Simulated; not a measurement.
# Co3W: altered inputs and their outcomes

The task, for Co3W: alter the input in ways that users do by mistake, and trace each outcome to its cause.

Computed with an electronic-structure code (DFT PBEsol, scalar-relativistic, plane waves, PAW for the base; runs at other levels say so in their headings and inputs, unless a step's input says otherwise).

4 further runs of the same task are left out: 3 that didn't finish, 1 set aside as unsound or not needed. Runs told in other sessions of the task aren't counted.

**1. The structure to begin with**

The structure is cubic, space group Pm-3m (No. 221). The conventional cell has a = 3.567 Å, b = 3.567 Å, c = 3.567 Å, α = 90.00°, β = 90.00°, γ = 90.00°. Co (site symmetry 4/mmm) has 8 Co at 2.52 Å and 4 W at 2.52 Å in its first shell of neighbours. Around W (site symmetry m-3m) lie 12 Co at 2.52 Å.

As a file:

```
CELL_PARAMETERS angstrom
3.56687 0.00000 0.00000
0.00000 3.56687 0.00000
0.00000 0.00000 3.56687
ATOMIC_POSITIONS crystal
Co 0.50000 0.50000 0.00000
Co 0.50000 0.00000 0.50000
Co 0.00000 0.50000 0.50000
W 0.00000 0.00000 0.00000
```

Source of the structure: the Materials Project (structure only). It is taken as it stands there.

**2. The base run, which the others are set against**

File input.yaml:

```yaml
crystal:
  lattice:
    - [3.5668730067, 0.0, 0.0]
    - [0.0, 3.5668730067, 0.0]
    - [0.0, 0.0, 3.5668730067]
  atoms:
    - { symbol: Co, position: [0.5, 0.5, 0.0], spin: -0.24 }
    - { symbol: Co, position: [0.5, 0.0, 0.5], spin: -0.24 }
    - { symbol: Co, position: [0.0, 0.5, 0.5], spin: -0.24 }
    - { symbol: W, position: [0.0, 0.0, 0.0] }
basis:
  ecutwfc: 420
kpoints:
  mp_grid: { grid: [12, 12, 12] }
hamiltonian:
  xc: pbesol
scf:
  occupations: { method: gaussian, width: 0.1 }
output:
  forces: true
  stress: true
  eigenvalues: true
  populations: true
  write_density: true
  write_potential: true
  elf: true
  volumetric_format: npy
magnetization:
  spin_polarized: true
```

Its results, from an earlier run: -6383.9798 eV/atom at zero smearing, pressure -4.07 GPa, largest force 0.000 eV/Å, no gap on the mesh, site moments Co -0.25 (×3), W +0.07 μB, in 12 SCF cycles and 14 s.


**3. Trial 1: the input is changed**

File input.yaml:

```yaml
crystal:
  lattice:
    - [6.7404157904, 0.0, 0.0]
    - [0.0, 6.7404157904, 0.0]
    - [0.0, 0.0, 6.7404157904]
  atoms:
    - { symbol: Co, position: [0.5, 0.5, 0.0], spin: -0.27 }
    - { symbol: Co, position: [0.5, 0.0, 0.5], spin: -0.27 }
    - { symbol: Co, position: [0.0, 0.5, 0.5], spin: -0.27 }
    - { symbol: W, position: [0.0, 0.0, 0.0] }
basis:
  ecutwfc: 420
kpoints:
  mp_grid: { grid: [4, 4, 4] }
hamiltonian:
  xc: pbesol
scf:
  occupations: { method: gaussian, width: 0.1 }
  max_iter: 84
output:
  forces: true
  stress: true
  eigenvalues: true
  populations: true
magnetization:
  spin_polarized: true
```

Started as:

```
> dft run input.yaml --threads 1 --pin off --max-ram 2560MiB --backend cpu --events-out ev --progress --plain --runs-dir out
```

Output:

```text
Warning: RAYON_NUM_THREADS=1 ignored (pool sized by the plan → 1); use --threads N
Engine: dft, x86_64-unknown-linux-gnu
Pseudopotentials: kind: paw
Pseudopotential: Co, paw, valence charge 17, recommended cutoff 420 eV (normal), Co.paw
Pseudopotential: W, paw, valence charge 14, recommended cutoff 420 eV (normal), W.paw
Functional definition: PBEsol
  exchange = pbesol_x
  correlation = pbesol_c
Crystal: 4 atoms, lattice volume = 306.239 Å³
Basis set: ecut = 420 eV, 6031 PW (Γ), exchange–correlation on 96×96×96 points (8 copies of the dense FFT grid, shifted against one another)
Bands: 40, of which v1, the nominal top of the filled ones, is band 33 counted from 1 (32 counted from 0)
Symmetry: 48 space group operations
Space group: Pm-3m (ITA 221), of the structure as read, at distance tolerance 6.7e-5 Å
Magnetic group: BNS 221.92 (UNI 1594), of the structure as read, at distance tolerance 6.7e-5 Å
k-points: 10 of 64
Non-local potential: Co, projectors of the file, l = 0: 3, l = 1: 2, l = 2: 3, l = 3: 1
Non-local potential: W, projectors of the file, l = 0: 3, l = 1: 2, l = 2: 2, l = 3: 1
PAW form: soft (Blöchl's): semilocal exchange-correlation on the pseudo side does not see the compensation charge
PAW frozen core: Co, regenerated for the run's functional, and the local potential with it (the file was generated under x = pbe(κ = 0.804, μ = 0.2195149727645171), c = pbe(β = 0.06672455060314922))
PAW frozen core: W, regenerated for the run's functional, and the local potential with it (the file was generated under x = pbe(κ = 0.804, μ = 0.2195149727645171), c = pbe(β = 0.06672455060314922))
PAW one-centre angular grid: Co, 590 points (default); XC on 64 Gauss nodes
PAW one-centre angular grid: W, 590 points (default); XC on 64 Gauss nodes
Starting moments: Σ|m| = 0.81 μB on 3 of 4 sites
Initial wavefunctions: pseudopotential atomic-orbital guess
Functional: x = pbesol(κ = 0.804, μ = 0.12345679012345678), c = pbesol(β = 0.046)
SCF iter   1: F=—  HF=-25505.474959 eV  |F-HF|=—  |Δ(HF+E_count)|=         —  Δρ=1.24e-1 (↑5.32e-2 ↓1.24e-1)  dr2=3.66e1  dr2_m=2.10e1  M=-5.967 μB ∫|m|=6.841 μB  β_m=0.30  ethr=3.10e-3  ⟨swp⟩=7.5  Hψ=6219  notcnv=0
Mixer restart at iter 1: flushing history
automatic band count: the SCF goes on with 47 bands, as 40 were too few: the levels above may hold too much charge
preconditioner: auto → none  [metal: Δε(μ)=0.004 eV  Ē_g=2.643 eV  σ=0.100 eV  W_gap=0.02  n_scr=56 (ndim 8)  ℏωp=12.2 eV  f_vac=0.291  D(μ)=80.08/eV (n_scr^D=1742)  sad-step TF]
SCF iter   2: F=—  HF=-25511.398124 eV  |F-HF|=—  |Δ(HF+E_count)|=    5.92e0  Δρ=1.27e-1 (↑1.27e-1 ↓7.64e-2)  dr2=9.62e1  dr2_m=2.38e1  M=-8.537 μB ∫|m|=8.786 μB  β_m=0.27  ethr=3.10e-3  ⟨swp⟩=3.5  Hψ=2119  notcnv=0  defer=44
SCF iter   3: F=—  HF=-25538.666188 eV  |F-HF|=—  |Δ(HF+E_count)|=    2.73e1  Δρ=1.02e-1 (↑1.02e-1 ↓8.63e-2)  dr2=2.51e2  dr2_m=2.33e-1  M=-3.035 μB ∫|m|=3.495 μB  β_m=0.23  ethr=3.10e-3  ⟨swp⟩=5.1  Hψ=2326  notcnv=0  defer=71
SCF iter   4: F=—  HF=-25537.542450 eV  |F-HF|=—  |Δ(HF+E_count)|=    1.12e0  Δρ=5.94e-2 (↑5.94e-2 ↓4.73e-2)  dr2=1.61e2  dr2_m=5.20e-1  M=-4.360 μB ∫|m|=4.771 μB  β_m=0.21  ethr=3.10e-3  ⟨swp⟩=3.8  Hψ=2342  notcnv=0  defer=113
SCF iter   5: F=—  HF=-25527.212119 eV  |F-HF|=—  |Δ(HF+E_count)|=    1.03e1  Δρ=5.68e-2 (↑5.68e-2 ↓4.28e-2)  dr2=1.29e2  dr2_m=5.98e-1  M=-4.739 μB ∫|m|=5.150 μB  β_m=0.60  ethr=3.10e-3  ⟨swp⟩=3.5  Hψ=1408  notcnv=0  defer=111
SCF iter   6: F=—  HF=-25507.349460 eV  |F-HF|=—  |Δ(HF+E_count)|=    1.99e1  Δρ=4.13e-2 (↑4.13e-2 ↓2.52e-2)  dr2=2.52e1  dr2_m=9.58e-1  M=-8.885 μB ∫|m|=8.909 μB  β_m=0.80  ethr=3.10e-3  ⟨swp⟩=4.0  Hψ=2690  notcnv=0  defer=114
SCF iter   7: F=—  HF=-25508.118199 eV  |F-HF|=—  |Δ(HF+E_count)|=   7.69e-1  Δρ=3.48e-2 (↑3.48e-2 ↓3.43e-2)  dr2=9.00e0  dr2_m=2.09e0  M=-12.125 μB ∫|m|=12.137 μB  β_m=0.28  ethr=3.10e-3  ⟨swp⟩=3.2  Hψ=1269  notcnv=0  defer=58
SCF iter   8: F=—  HF=-25509.726390 eV  |F-HF|=—  |Δ(HF+E_count)|=    1.61e0  Δρ=2.81e-2 (↑2.06e-2 ↓2.81e-2)  dr2=4.30e0  dr2_m=1.25e0  M=-13.729 μB ∫|m|=13.732 μB  β_m=0.46  ethr=3.10e-3  ⟨swp⟩=2.5  Hψ=1533  notcnv=0  defer=58
SCF iter   9: F=—  HF=-25513.688577 eV  |F-HF|=—  |Δ(HF+E_count)|=    3.96e0  Δρ=4.20e-2 (↑4.20e-2 ↓1.97e-2)  dr2=4.08e1  dr2_m=3.96e-1  M=-13.118 μB ∫|m|=13.123 μB  β_m=0.69  ethr=3.10e-3  ⟨swp⟩=3.1  Hψ=1872  notcnv=0  defer=82  recentre
[... 28 lines left out ...]
SCF 1 converged in 35 iterations: F = -25510.321540 eV  dr2 = 2.12e-8
Bands: 47, of which v1, the nominal top of the filled ones, is band 33 counted from 1 (32 counted from 0)
Symmetry: 24 space group operations
k-points: 11 of 64
Initial density: read from a saved state, or passed on in memory by an earlier SCF of this step, an earlier step, the calling program or the single point that the run made first
Starting moments: Σ|m| = 0.81 μB on 3 of 4 sites; this step starts from the density that it was given
Initial wavefunctions: those read from a saved state, or passed on in memory by an earlier step or the calling program
[... 2 lines left out ...]
preconditioner: auto → none  [metal: Δε(μ)=0.015 eV  Ē_g=3.660 eV  σ=0.100 eV  W_gap=0.08  n_scr=56 (ndim 8)  ℏωp=12.2 eV  f_vac=0.238  D(μ)=27.25/eV (n_scr^D=340)]
[... 8 lines left out ...]
SCF 2 converged in 9 iterations: F = -25510.599269 eV  dr2 = 1.78e-8
[... 2 lines left out ...]
preconditioner: auto → none  [metal: Δε(μ)=0.085 eV  Ē_g=3.602 eV  σ=0.100 eV  W_gap=0.39  n_scr=56 (ndim 8)  ℏωp=12.2 eV  f_vac=0.251  D(μ)=17.11/eV (n_scr^D=170)]
[... 1 line left out ...]
SCF 3 converged in 2 iterations: F = -25510.599269 eV  dr2 = 8.64e-8
Symmetry: 6 space group operations
k-points: 14 of 64
[... 18 lines left out ...]
SCF 4 converged in 17 iterations: F = -25510.632827 eV  dr2 = 1.96e-8
[... 2 lines left out ...]
preconditioner: auto → none  [metal: Δε(μ)=0.007 eV  Ē_g=3.615 eV  σ=0.100 eV  W_gap=0.04  n_scr=56 (ndim 8)  ℏωp=12.2 eV  f_vac=0.249  D(μ)=14.30/eV (n_scr^D=122)]
[... 1 line left out ...]
SCF 5 converged in 2 iterations: F = -25510.632827 eV  dr2 = 1.38e-8
Symmetry: 16 space group operations
k-points: 18 of 64
[... 4 lines left out ...]
SCF iter   4: F=—  HF=-25510.503749 eV  |F-HF|=—  |Δ(HF+E_count)|=   1.52e-3  Δρ=4.44e-4 (↑4.12e-5 ↓4.44e-4)  dr2=6.36e-4  dr2_m=1.36e-4  M=2.994 μB ∫|m|=14.069 μB  ethr=1.54e-6  ⟨swp⟩=1.0  Hψ=4041  notcnv=0
an SCF from an earlier converged SCF that another search, or another magnetic order, replaced, along what its orbitals showed of its open shells (or to have them read), with 32 of the crystal's symmetry operations given up (18 k-points in place of 10), reached no lower state that the run goes on to. This is no proof of a minimum
Symmetry: 2 space group operations
k-points: 36 of 64
iter 1 solved again at ethr=3.11e-11 eV; its pass at ethr=1.54e-6 eV (dr2=2.02e-8 eV) is discarded
SCF iter   1: F=—  HF=-25510.632827 eV  |F-HF|=—  |Δ(HF+E_count)|=         —  Δρ=2.35e-6 (↑2.35e-6 ↓2.17e-6)  dr2=1.38e-8  dr2_m=1.07e-8  M=-2.987 μB ∫|m|=14.021 μB  ethr=3.11e-11  ⟨swp⟩=1.2  Hψ=33162  notcnv=0
SCF iter   2: F=—  HF=-25511.197176 eV  |F-HF|=—  |Δ(HF+E_count)|=   5.64e-1  Δρ=1.17e-1 (↑1.17e-1 ↓4.63e-3)  dr2=5.24e1  dr2_m=8.87e0  M=-3.000 μB ∫|m|=14.131 μB  ethr=1.54e-6  ⟨swp⟩=1.0  Hψ=15500  notcnv=0
SCF iter   3: F=—  HF=-25510.645894 eV  |F-HF|=—  |Δ(HF+E_count)|=   5.51e-1  Δρ=1.63e-2 (↑1.63e-2 ↓9.47e-4)  dr2=9.27e-1  dr2_m=1.71e-1  M=-2.985 μB ∫|m|=14.023 μB  ethr=1.54e-6  ⟨swp⟩=1.0  Hψ=11393  notcnv=0
SCF iter   4: F=—  HF=-25510.634316 eV  |F-HF|=—  |Δ(HF+E_count)|=   1.16e-2  Δρ=6.22e-3 (↑6.22e-3 ↓3.80e-4)  dr2=1.28e-1  dr2_m=2.64e-2  M=-2.985 μB ∫|m|=14.018 μB  ethr=1.54e-6  ⟨swp⟩=1.0  Hψ=10374  notcnv=0
an SCF along what the orbitals of the run's state read of its open shells (or to have them read: on a GPU, or by another smearing), with 46 of the crystal's symmetry operations given up (36 k-points in place of 10), reached no lower state that the run goes on to. This is no proof of a minimum
iter 1 solved again at ethr=3.15e-11 eV; its pass at ethr=1.54e-6 eV (dr2=2.05e-8 eV) is discarded
SCF iter   1: F=—  HF=-25510.632827 eV  |F-HF|=—  |Δ(HF+E_count)|=         —  Δρ=2.35e-6 (↑2.35e-6 ↓2.17e-6)  dr2=1.38e-8  dr2_m=1.07e-8  M=-2.987 μB ∫|m|=14.021 μB  ethr=3.15e-11  ⟨swp⟩=1.2  Hψ=12912  notcnv=0
SCF iter   2: F=—  HF=-25510.618052 eV  |F-HF|=—  |Δ(HF+E_count)|=   1.48e-2  Δρ=7.32e-3 (↑7.32e-3 ↓2.58e-3)  dr2=2.02e-1  dr2_m=2.30e-2  M=-2.920 μB ∫|m|=13.832 μB  ethr=1.54e-6  ⟨swp⟩=1.0  Hψ=6799  notcnv=0
SCF iter   3: F=—  HF=-25510.617663 eV  |F-HF|=—  |Δ(HF+E_count)|=   3.88e-4  Δρ=5.53e-3 (↑5.53e-3 ↓2.13e-3)  dr2=1.24e-1  dr2_m=8.83e-3  M=-3.000 μB ∫|m|=14.137 μB  ethr=3.58e-6  ⟨swp⟩=1.0  Hψ=4121  notcnv=0
an SCF along what the orbitals of the run's state read of its open shells (or to have them read: on a GPU, or by another smearing), with 42 of the crystal's symmetry operations given up (14 k-points in place of 10), reached no lower state that the run goes on to. This is no proof of a minimum
SCF converged after 2 iterations
Stability not told: the SCF's own minimisation came to no verdict on its close; the lowest value that the minimisation read is 5.2e-3 (residual 5.0e-4): no lower mode is shown, and none is ruled out
Magnetization: -2.9870 μB (31.0065 up, 33.9935 down)
Absolute magnetization: 14.0213 μB (∫|ρ↑−ρ↓|, with the PAW one-centre terms)
Spin contamination: 5.5062 ħ² per cell (⟨S²⟩ above its minimum at these occupations)
Per-site moments (μB) at R_I (Å): [(-2.80810867536716, 1.9660549067810982), (-2.808108675367161, 1.9660549067810982), (-2.8081086753671634, 1.9660549067810982), (5.205759785993538, 1.9660549067810982)]
Free energy (F): -25510.632827 eV
Harris-Foulkes:  -25510.632827 eV  (|F-HF|=8.53e-9)
Internal energy: -25510.561351 eV  (E = F + TS)
E sigma→0 (E₀):  -25510.597089 eV
Entropy (-TS):   -0.071476 eV (-17.869 meV/atom)
Fermi energy:    -0.180714 eV
--- Per-component energies (eV) ---
  E_band       = -2028.695661
  E_kinetic    = 1780.151948
  E_local      = -17034.126280  (includes V_loc(G=0)·N_el)
  E_nonlocal   = 1432.341182
  E_hartree    = 7125.882444
  E_xc         = -705.466475
  E_vxc        = -808.213575  (∫ρ·V_xc dr)
  E_paw        = -12921.045343  (= ΣΔE_a)
  E_vpaw       = -1650.629911  (= ΣTr[D̂ρ^β])
  E_aug_tail   = 0.000101  (compensation charges beyond the density's cutoff)
  E_ewald      = -5189.085977
  E_core_change = 0.787050  (= ΣΔE_core)
  E_smearing   = -0.071476  (= −TS)
  E_closure    = 0.000000  (closes the sum)
  Σ components = -25510.632827   (vs F -25510.632827, Δ=0.00e0)
--- Forces (eV/Å), atoms counted from 1 ---
  atom   1  Co    -0.00000000    -0.00000000    -0.00000000
  atom   2  Co     0.00000000    -0.00000000    -0.00000000
  atom   3  Co     0.00000000     0.00000000     0.00000000
  atom   4  W      0.00000000    -0.00000000    -0.00000000
  max |Σ_I F_I| component: 4.08e-28 eV/Å
--- Stress (GPa, compression-positive) ---
       -2.296188       0.003209       0.003225
        0.003225      -2.296188       0.003209
        0.003209       0.003225      -2.296188
  P = ⅓ Tr σ = -2.2962 GPa (-22.962 kbar)
--- Band table (eV; the first three rows and the last of 28) ---
  k-point 0 ↑: bands = ["-93.1848", "-93.1848", "-93.1846", "-74.0115", "-56.7146", "-56.7146", "-56.7146", "-56.6755", "-56.6755", "-56.6755", "-56.6712", "-56.6712", "-56.6712", "-38.5504", "-38.5455", "-38.5455", "-2.6712", "-0.7765", "-0.7765", "-0.7270", "-0.7270", "-0.7055", "-0.4403", "-0.4403", "-0.4357", "-0.3776", "-0.3379", "-0.3346", "-0.3346", "-0.2302", "-0.1740", "-0.1740", "0.4353", "0.4353", "0.5379", "0.5737", "0.5737", "0.5998", "0.9893", "0.9893", "1.7309", "1.7439", "1.7439", "4.4034", "4.4203", "4.4203", "4.7646"]
  k-point 1 ↑: bands = ["-93.1848", "-93.1847", "-93.1847", "-74.0115", "-56.7146", "-56.7146", "-56.7146", "-56.6755", "-56.6755", "-56.6755", "-56.6712", "-56.6712", "-56.6712", "-38.5504", "-38.5455", "-38.5455", "-2.5389", "-0.7950", "-0.7450", "-0.7148", "-0.7082", "-0.6947", "-0.6079", "-0.4513", "-0.4338", "-0.4048", "-0.3863", "-0.3490", "-0.3474", "-0.2571", "-0.1938", "-0.1831", "0.2965", "0.4592", "0.5028", "0.5616", "0.5684", "0.5858", "0.6262", "0.9550", "1.9900", "1.9970", "2.8076", "3.8665", "3.8814", "3.8889", "4.2795"]
  k-point 2 ↑: bands = ["-93.1847", "-93.1847", "-93.1847", "-74.0115", "-56.7146", "-56.7146", "-56.7146", "-56.6755", "-56.6755", "-56.6755", "-56.6712", "-56.6712", "-56.6712", "-38.5504", "-38.5455", "-38.5455", "-2.3568", "-1.0676", "-0.7124", "-0.7026", "-0.6822", "-0.6791", "-0.6711", "-0.4725", "-0.4593", "-0.4051", "-0.4013", "-0.3646", "-0.3613", "-0.2856", "-0.2055", "-0.1906", "0.3400", "0.4243", "0.5110", "0.5188", "0.5255", "0.5595", "0.5740", "0.9182", "2.4241", "2.4276", "3.1808", "3.1955", "3.3154", "3.9838", "4.5008"]
  k-point 13 ↓: bands = ["-95.7468", "-95.7468", "-95.7468", "-72.3808", "-59.2511", "-59.2511", "-59.2511", "-59.2022", "-59.2022", "-59.2022", "-59.1993", "-59.1993", "-59.1993", "-36.3168", "-36.3089", "-36.3089", "-2.8724", "-2.8693", "-2.8693", "-2.8641", "-2.8641", "-2.8634", "-2.2190", "-2.1675", "-2.1675", "-1.9263", "-1.9205", "-1.9205", "-1.8501", "-1.8477", "-1.8477", "-0.9354", "-0.9257", "-0.9257", "0.7410", "1.2099", "1.3845", "1.3860", "1.3860", "2.4977", "2.4977", "2.5351", "2.5446", "2.5446", "5.4401", "5.4415", "5.4415"]
--- Löwdin populations: 4 sites ---
  site symbol       q [e]    m [muB]
     0     Co     16.9567    -2.8914
     1     Co     16.9567    -2.8914
     2     Co     16.9567    -2.8914
     3      W     13.8732     5.5973
  spilling = 0.003950 (of n_electrons = 65.000000)
```

It took 9 min on 1 thread of Intel Xeon 6975P-C (Granite Rapids), shared host; peak memory 2.1 GiB.

Cause: The run finishes without an error. The fault is lattice vectors in bohr read as angstrom. Every length is 1.89 times too long, so the atoms are nearly free. It gives an energy at zero smearing 6.33 eV per atom above the sound run's and a pressure of -2.3 GPa against -4.1. Remedy: the vectors in angstrom.

**4. Trial 2**

File input.yaml:

```yaml
crystal:
  lattice:
    - [3.5668730067, 0.0, 0.0]
    - [0.0, 3.5668730067, 0.0]
    - [0.0, 0.0, 3.5668730067]
  atoms:
    - { symbol: Co, position: [0.5, 0.5, 0.0], spin: -0.27 }
    - { symbol: Co, position: [0.5, 0.0, 0.5], spin: -0.27 }
    - { symbol: Co, position: [0.0, 0.5, 0.5], spin: -0.27 }
    - { symbol: W, position: [0.0, 0.0, 0.0] }
basis:
  ecutwfc: 420
kpoints:
  mp_grid: { grid: [12, 12, 12] }
hamiltonian:
  xc: pbesol
scf:
  occupations: { method: gaussian, width: 0.1 }
  n_extra_bands: 0
output:
  forces: true
  stress: true
  eigenvalues: true
  populations: true
magnetization:
  spin_polarized: true
```

Started as:

```
> dft run input.yaml --threads 1 --pin off --max-ram 2560MiB --backend cpu --events-out ev --progress --plain --runs-dir out
```

Output:

```text
Error: inconsistent input (scf.n_extra_bands, scf.occupations.method): n_bands = 33 leaves no empty band above the 33 bands per channel that the deck's 65 electrons occupy, and the occupations search for the Fermi level (a smearing at a finite width, or tetrahedra): a level found among occupied bands alone can fill a metal as an insulator; raise scf.n_extra_bands until at least 34 bands are solved (omitted, it auto-derives to 40) (see scf.n_extra_bands in the input reference)
```

Run time: 0.15 s. Hardware: 1 thread of Intel Xeon 6975P-C (Granite Rapids), shared host; peak memory 0.1 GiB.

**Diagnosis.** The input was turned down. The fault is no empty bands beside a smearing. A smearing spreads electrons over states above the Fermi level, and these must be among the bands solved. The cure is more bands, as the default count gives.

**5. Trial 3**

File input.yaml:

```yaml
crystal:
  lattice:
    - [3.5668730067, 0.0, 0.0]
    - [0.0, 3.5668730067, 0.0]
    - [0.0, 0.0, 3.5668730067]
  atoms:
    - { symbol: Co, position: [0.5, 0.5, 0.0], spin: -0.27 }
    - { symbol: Co, position: [0.5, 0.0, 0.5], spin: -0.27 }
    - { symbol: Co, position: [0.0, 0.5, 0.5], spin: -0.27 }
    - { symbol: W, position: [0.0, 0.0, 0.0] }
basis:
  ecutwfc: 420
kpoints:
  mp_grid: { grid: [12, 12, 12] }
hamiltonian:
  xc: pbesol
  hubbard: { sites: [{ species: Fe, l: d, u_eff: 4.0 }] }
scf:
  occupations: { method: gaussian, width: 0.1 }
output:
  forces: true
  stress: true
  eigenvalues: true
  populations: true
magnetization:
  spin_polarized: true
```

Started as:

```
> dft run input.yaml --threads 1 --pin off --max-ram 2560MiB --backend cpu --events-out ev --progress --plain --runs-dir out
```

Output:

```text
Error: inconsistent input (hamiltonian.hubbard.sites[].species, crystal.atoms): hamiltonian.hubbard: Fe is not a species of this cell
```

Wall time 0.18 s (1 thread of Intel Xeon 6975P-C (Granite Rapids), shared host); peak memory 0.11 GiB.

What went wrong: The program refused the input before any cycle. The fault is a Hubbard U on a species that isn't in the cell. The entry names no atom of the cell. The cure is the entry removed.

**6. Trial 4: an altered input**

File input.yaml:

```yaml
crystal:
  lattice:
    - [3.5668730067, 0.0, 0.0]
    - [0.0, 3.5668730067, 0.0]
    - [0.0, 0.0, 3.5668730067]
  atoms:
    - { symbol: Co, position: [0.5, 0.5, 0.0], spin: -0.27 }
    - { symbol: Co, position: [0.5, 0.0, 0.5], spin: -0.27 }
    - { symbol: Co, position: [0.0, 0.5, 0.5], spin: -0.27 }
    - { symbol: W, position: [0.0, 0.0, 0.0] }
basis:
  ecutwfc: 420
kpoints:
  mp_grid: { grid: [12, 12, 12] }
hamiltonian:
  xc: pbesol
scf:
  occupations: { method: fixed }
output:
  forces: true
  stress: true
  eigenvalues: true
  populations: true
magnetization:
  spin_polarized: true
```

Started as:

```
> dft run input.yaml --threads 1 --pin off --max-ram 2560MiB --backend cpu --events-out ev --progress --plain --runs-dir out
```

Output:

```text
Error: inconsistent input (scf.occupations.method, magnetization): a σ = 0 step fill (method: fixed, or a smearing width below the step floor) cannot realise an odd electron count (65) without a locked total moment — the per-k integer fill puts the same N_el/2 bands in each spin channel; set magnetization.spin_polarized: true with magnetization.spin_locking.lock_magnetization: hard and an odd magnetization.initial_magnetization (the unpaired electron then fills one channel), or use a smearing method with a finite width, such as fermi_dirac
```

It took 0.14 s on 1 thread of Intel Xeon 6975P-C (Granite Rapids), shared host; peak memory 0.097 GiB.

What went wrong: The program refused the input before any cycle. The fault is fixed occupations on a metal. Without a lock, fixed occupations put as many bands into one spin channel as into the other, which a net moment or an odd electron count rules out, and in a metal no fixed count holds at every k-point. Remedy: a smearing.

[end of part 1 of 2]
